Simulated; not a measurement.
# Sr2Ga2O5: what a guessed cell relaxes into

The task: take a trial cell of Sr2Ga2O5 to zero force and stress, then test the end with a random kick.

Computed with an electronic-structure code (DFT PBE, scalar-relativistic, plane waves, PAW, unless a step's input says otherwise).

**1. Starting point**

The structure is tetragonal, space group P4/mmm (No. 123). Conventional cell: a = 4.036 Å, b = 4.036 Å, c = 8.052 Å, α = 90.00°, β = 90.00°, γ = 90.00°. Sr (site symmetry 4/mmm) has 8 O at 2.69 Å in its first shell of neighbours. Around Sr (site symmetry 4/mmm) lie 12 O at 2.85 to 3.02 Å. Ga (site symmetry 4mm) has 5 O at 1.96 to 2.04 Å in its first shell of neighbours. O (site symmetry 2mm) has 2 Ga at 2.04 Å and 4 Sr at 2.69 to 3.02 Å in its first shell of neighbours. O (site symmetry 4/mmm) has 2 Ga at 1.96 Å and 4 Sr at 2.85 Å in its first shell of neighbours.

Coordinates:

```
CELL_PARAMETERS angstrom
4.03552 0.00000 0.00000
0.00000 4.03552 0.00000
0.00000 0.00000 8.05167
ATOMIC_POSITIONS crystal
Sr 0.00000 0.00000 0.00000
Sr 0.00000 0.00000 0.50000
Ga 0.50000 0.50000 0.25663
Ga 0.50000 0.50000 0.74337
O 0.50000 0.00000 0.22090
O 0.50000 0.00000 0.77910
O 0.50000 0.50000 0.50000
O 0.00000 0.50000 0.22090
O 0.00000 0.50000 0.77910
```

Recipe of the guess: species swapped into a database cell of K2Bi2O5 (P4/mmm, No. 123), with Sr on the K sites and Ga on the Bi sites. The dimensions are guesses.

**2. A first look at the guess**

input.yaml

```yaml
crystal:
  lattice:
    - [4.0355156, 0.0, 0.0]
    - [0.0, 4.0355156, 0.0]
    - [0.0, 0.0, 8.05166984]
  atoms:
    - { symbol: Sr, position: [0.0, 0.0, 0.0] }
    - { symbol: Sr, position: [0.0, 0.0, 0.5] }
    - { symbol: Ga, position: [0.5, 0.5, 0.256632] }
    - { symbol: Ga, position: [0.5, 0.5, 0.743368] }
    - { symbol: O, position: [0.5, 0.0, 0.2209] }
    - { symbol: O, position: [0.5, 0.0, 0.7791] }
    - { symbol: O, position: [0.5, 0.5, 0.5] }
    - { symbol: O, position: [0.0, 0.5, 0.2209] }
    - { symbol: O, position: [0.0, 0.5, 0.7791] }
basis:
  ecutwfc: 420
kpoints:
  mp_grid: { grid: [4, 4, 2] }
hamiltonian:
  xc: pbe
scf:
  occupations: { method: gaussian, width: 0.1 }
  lower_state_search: "off"
output:
  forces: true
  stress: true
  eigenvalues: true
```

Run with:

```
$ dft run input.yaml --threads 1 --pin off --max-ram 2560MiB --backend cpu --events-out ev --progress --plain --runs-dir out
```

The program printed, cut to the lines that bear on the results:

```text
Warning: RAYON_NUM_THREADS=1 ignored (pool sized by the plan → 1); use --threads N
[...]
Pseudopotentials: kind: paw
Pseudopotential: Sr, paw, valence charge 10, recommended cutoff 420 eV (normal), Sr.paw
Pseudopotential: Ga, paw, valence charge 13, recommended cutoff 420 eV (normal), Ga.paw
Pseudopotential: O, paw, valence charge 6, recommended cutoff 420 eV (normal), O.paw
Functional definition: PBE
[...]
Crystal: 9 atoms, lattice volume = 131.125 Å³
Basis set: ecut = 420 eV, 2587 PW (Γ), exchange–correlation on 54×54×108 points (8 copies of the dense FFT grid, shifted against one another)
Bands: 47, of which v1, the nominal top of the filled ones, is band 38 counted from 1 (37 counted from 0)
Symmetry: 16 space group operations
[...]
Entropy (-TS):   -0.004436 eV (-0.493 meV/atom)
Fermi energy:    7.772550 eV
[...]
--- Forces (eV/Å), atoms counted from 1 ---
  atom   1  Sr     0.00000000    -0.00000000     0.00000000
  atom   2  Sr     0.00000000    -0.00000000     0.00000000
  atom   3  Ga     0.00000000     0.00000000     1.01751424
  atom   4  Ga     0.00000000     0.00000000    -1.01751424
  atom   5  O      0.00000000     0.00000000    -0.28286291
  atom   6  O      0.00000000     0.00000000     0.28286291
  atom   7  O      0.00000000     0.00000000     0.00000000
  atom   8  O      0.00000000     0.00000000    -0.28286291
[...]
--- Stress (GPa, compression-positive) ---
      -10.309361       0.000000       0.000000
        0.000000     -10.309361       0.000000
        0.000000       0.000000      -9.279033
  P = ⅓ Tr σ = -9.9659 GPa (-99.659 kbar)
--- Band table (eV; the first three rows and the last of 12) ---
[...]
```

Wall time 3.4 s (1 thread of Intel Xeon Platinum 8488C (Sapphire Rapids), shared host); peak memory 0.44 GiB.

Read-out: pressure -10.0 GPa, largest force 1.02 eV/Å, gap on this mesh none (metal). A cheap, loose relaxation comes first.

**3. Spin check on a coarse mesh**

input.yaml

```yaml
crystal:
  lattice:
    - [4.0355156, 0.0, 0.0]
    - [0.0, 4.0355156, 0.0]
    - [0.0, 0.0, 8.05166984]
  atoms:
    - { symbol: Sr, position: [0.0, 0.0, 0.0] }
    - { symbol: Sr, position: [0.0, 0.0, 0.5] }
    - { symbol: Ga, position: [0.5, 0.5, 0.256632] }
    - { symbol: Ga, position: [0.5, 0.5, 0.743368] }
    - { symbol: O, position: [0.5, 0.0, 0.2209], spin: 1.0 }
    - { symbol: O, position: [0.5, 0.0, 0.7791], spin: 1.0 }
    - { symbol: O, position: [0.5, 0.5, 0.5], spin: 1.0 }
    - { symbol: O, position: [0.0, 0.5, 0.2209], spin: 1.0 }
    - { symbol: O, position: [0.0, 0.5, 0.7791], spin: 1.0 }
basis:
  ecutwfc: 420
kpoints:
  mp_grid: { grid: [4, 4, 2] }
hamiltonian:
  xc: pbe
scf:
  occupations: { method: gaussian, width: 0.1 }
  lower_state_search: "off"
output:
  forces: true
  stress: true
  eigenvalues: true
  populations: true
magnetization:
  spin_polarized: true
```

Run with:

```
$ dft run input.yaml --threads 1 --pin off --max-ram 2560MiB --backend cpu --events-out ev --progress --plain --runs-dir out
```

The program printed, cut to the lines that bear on the results:

```text
[...]
SCF converged after 19 iterations
Magnetization: -0.0000 μB (38.0000 up, 38.0000 down)
Absolute magnetization: 0.0000 μB (∫|ρ↑−ρ↓|, with the PAW one-centre terms)
Spin contamination: 0.0000 ħ² per cell (⟨S²⟩ above its minimum at these occupations)
[...]
Free energy (F): -17498.892862 eV
[...]
E sigma→0 (E₀):  -17498.890644 eV
Entropy (-TS):   -0.004436 eV (-0.493 meV/atom)
Fermi energy:    7.772557 eV
[...]
--- Band table (eV; the first three rows and the last of 24) ---
[...]
--- Löwdin populations: 9 sites ---
  site symbol       q [e]    m [muB]
     0     Sr      8.2112     0.0000
     1     Sr      8.1538     0.0000
     2     Ga     12.3141     0.0000
     3     Ga     12.3141     0.0000
     4      O      6.8767    -0.0000
     5      O      6.8767    -0.0000
     6      O      6.8870    -0.0000
     7      O      6.8767    -0.0000
     8      O      6.8767    -0.0000
  spilling = 0.008066 (of n_electrons = 76.000000)
```

Wall time 13 s (1 thread of Intel Xeon Platinum 8488C (Sapphire Rapids), shared host); peak memory 0.5 GiB.

By site:

```tsv
atom	Löwdin electrons
Sr1	8.21
Sr2	8.15
Ga3	12.31
Ga4	12.31
O5	6.88
O6	6.88
O7	6.89
O8	6.88
O9	6.88
```

The Löwdin counts miss 0.61 of the 76 electrons, which the atomic orbitals do not span, so they are no charges.

The same cell is solved with trial moments on O. The largest site moment that stays is 0.00 μB and the cell's total 0.00 μB. The workflow keeps spin only above 0.25 μB on a site, so the next run goes without spin.

(Part 1 of 4 ends here.)
